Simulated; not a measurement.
# Sr2AlO: what a guessed cell relaxes into

The task: take a trial cell of Sr2AlO to zero force and stress.

Method: DFT PBE, scalar-relativistic, plane waves, PAW.

1 further run of the same task is left out (it didn't finish).

### 1 The system as given

Symmetry: Fd-3m, No. 227, cubic system. The conventional cell has a = 8.322 Å, b = 8.322 Å, c = 8.322 Å, α = 90.00°, β = 90.00°, γ = 90.00°. Sr (site symmetry -3m) has 2 Al at 1.80 Å in its first shell of neighbours. Al (site symmetry -43m) has 4 Sr at 1.80 Å in its first shell of neighbours. O (site symmetry -43m) is surrounded by 12 Sr at 3.45 Å and 4 Al at 3.60 Å.

Structure file:

```xyz
8
Lattice="0.0000 4.1609 4.1609 4.1609 0.0000 4.1609 4.1609 4.1609 0.0000" Properties=species:S:1:pos:R:3 pbc="T T T"
Sr    3.1206    3.1206    5.2011
Sr    3.1206    5.2011    3.1206
Sr    5.2011    5.2011    5.2011
Sr    5.2011    3.1206    3.1206
Al    4.1609    4.1609    4.1609
Al    6.2413    6.2413    6.2413
O     2.0804    2.0804    2.0804
O     0.0000    0.0000    0.0000
```

The cell is invented: species swapped into a database cell of RbAlO2 (Fd-3m, No. 227), with O on the Rb sites and Sr on the O sites. Lengths come from tabulated atomic sizes and are only a guess.

### 2 Probe: one point on a coarse mesh

File input.yaml:

```yaml
crystal:
  lattice:
    - [0.0, 4.1608655, 4.1608655]
    - [4.1608655, 0.0, 4.1608655]
    - [4.1608655, 4.1608655, 0.0]
  atoms:
    - { symbol: Sr, position: [0.625, 0.625, 0.125] }
    - { symbol: Sr, position: [0.625, 0.125, 0.625] }
    - { symbol: Sr, position: [0.625, 0.625, 0.625] }
    - { symbol: Sr, position: [0.125, 0.625, 0.625] }
    - { symbol: Al, position: [0.5, 0.5, 0.5] }
    - { symbol: Al, position: [0.75, 0.75, 0.75] }
    - { symbol: O, position: [0.25, 0.25, 0.25] }
    - { symbol: O, position: [0.0, 0.0, 0.0] }
basis:
  ecutwfc: 420
kpoints:
  mp_grid: { grid: [4, 4, 4] }
hamiltonian:
  xc: pbe
scf:
  occupations: { method: gaussian, width: 0.1 }
  lower_state_search: "off"
output:
  forces: true
  stress: true
  eigenvalues: true
```

Run with:

```console
dft run input.yaml --threads 1 --pin off --max-ram 2560MiB --backend cpu --events-out ev --progress --plain --runs-dir out
```

The log of the run (excerpt; [...] marks lines left out):

```text
[...]
SCF converged after 7 iterations
Free energy (F): -16320.274378 eV
[...]
E sigma→0 (E₀):  -16320.268890 eV
Entropy (-TS):   -0.010977 eV (-1.372 meV/atom)
Fermi energy:    9.802992 eV
[...]
--- Forces (eV/Å), atoms counted from 1 ---
  atom   1  Sr    -0.00000000    -0.00000000     0.00000000
  atom   2  Sr    -0.00000000     0.00000000     0.00000000
  atom   3  Sr    -0.00000000     0.00000000    -0.00000000
  atom   4  Sr    -0.00000000     0.00000000     0.00000000
  atom   5  Al     0.00000000    -0.00000000     0.00000000
  atom   6  Al     0.00000000    -0.00000000    -0.00000000
  atom   7  O      0.00000000     0.00000000    -0.00000000
  atom   8  O      0.00000000    -0.00000000    -0.00000000
[...]
--- Stress (GPa, compression-positive) ---
       98.604014       0.000000       0.000000
       -0.000000      98.604014      -0.000000
        0.000000       0.000000      98.604014
  P = ⅓ Tr σ = 98.6040 GPa (986.040 kbar)
--- Band table (eV; the first three rows and the last of 8) ---
[...]
```

Wall time 3.6 s (1 thread of Arm Neoverse V1, shared host); peak memory 0.36 GiB.

The probe gives pressure 98.6 GPa, largest force 0.00 eV/Å, gap on this mesh none (metal). A cheap, loose relaxation comes first.

### 3 Spin check on a coarse mesh

input.yaml: that of step 2 with these lines changed.

```diff
@@ -12,4 +12,4 @@
     - { symbol: Al, position: [0.75, 0.75, 0.75] }
-    - { symbol: O, position: [0.25, 0.25, 0.25] }
-    - { symbol: O, position: [0.0, 0.0, 0.0] }
+    - { symbol: O, position: [0.25, 0.25, 0.25], spin: 1.0 }
+    - { symbol: O, position: [0.0, 0.0, 0.0], spin: 1.0 }
 basis:
@@ -27 +27,4 @@
   eigenvalues: true
+  populations: true
+magnetization:
+  spin_polarized: true
```

Run with:

```console
dft run input.yaml --threads 1 --pin off --max-ram 2560MiB --backend cpu --events-out ev --progress --plain --runs-dir out
```

The log of the run (excerpt; [...] marks lines left out):

```text
[...]
SCF converged after 21 iterations
Magnetization: 0.0000 μB (29.0000 up, 29.0000 down)
Absolute magnetization: 0.0000 μB (∫|ρ↑−ρ↓|, with the PAW one-centre terms)
Spin contamination: 0.0000 ħ² per cell (⟨S²⟩ above its minimum at these occupations)
[...]
Free energy (F): -16320.274378 eV
[...]
E sigma→0 (E₀):  -16320.268890 eV
Entropy (-TS):   -0.010977 eV (-1.372 meV/atom)
Fermi energy:    9.803017 eV
[...]
  P = ⅓ Tr σ = 98.6038 GPa (986.038 kbar)
--- Band table (eV; the first three rows and the last of 16) ---
[...]
--- Löwdin populations: 8 sites ---
  site symbol       q [e]    m [muB]
     0     Sr      7.7892    -0.0000
     1     Sr      7.7892    -0.0000
     2     Sr      7.7892    -0.0000
     3     Sr      7.7892    -0.0000
     4     Al      4.2710     0.0000
     5     Al      4.2710     0.0000
     6      O      6.9255     0.0000
     7      O      6.9255     0.0000
  spilling = 0.076728 (of n_electrons = 58.000000)
```

Run time: 20 s. Hardware: 1 thread of Arm Neoverse V1, shared host; peak memory 0.41 GiB.

By site:

```
atom  Löwdin electrons
 Sr1              7.79
 Sr2              7.79
 Sr3              7.79
 Sr4              7.79
 Al5              4.27
 Al6              4.27
  O7              6.93
  O8              6.93
```

The Löwdin counts miss 4.45 of the 58 electrons, which the atomic orbitals do not span, so they are no charges.

The same cell is solved with trial moments on O. The largest site moment that stays is 0.00 μB and the cell's total 0.00 μB. The workflow keeps spin only above 0.25 μB on a site, so the next run goes without spin.

[end of part 1 of 3]
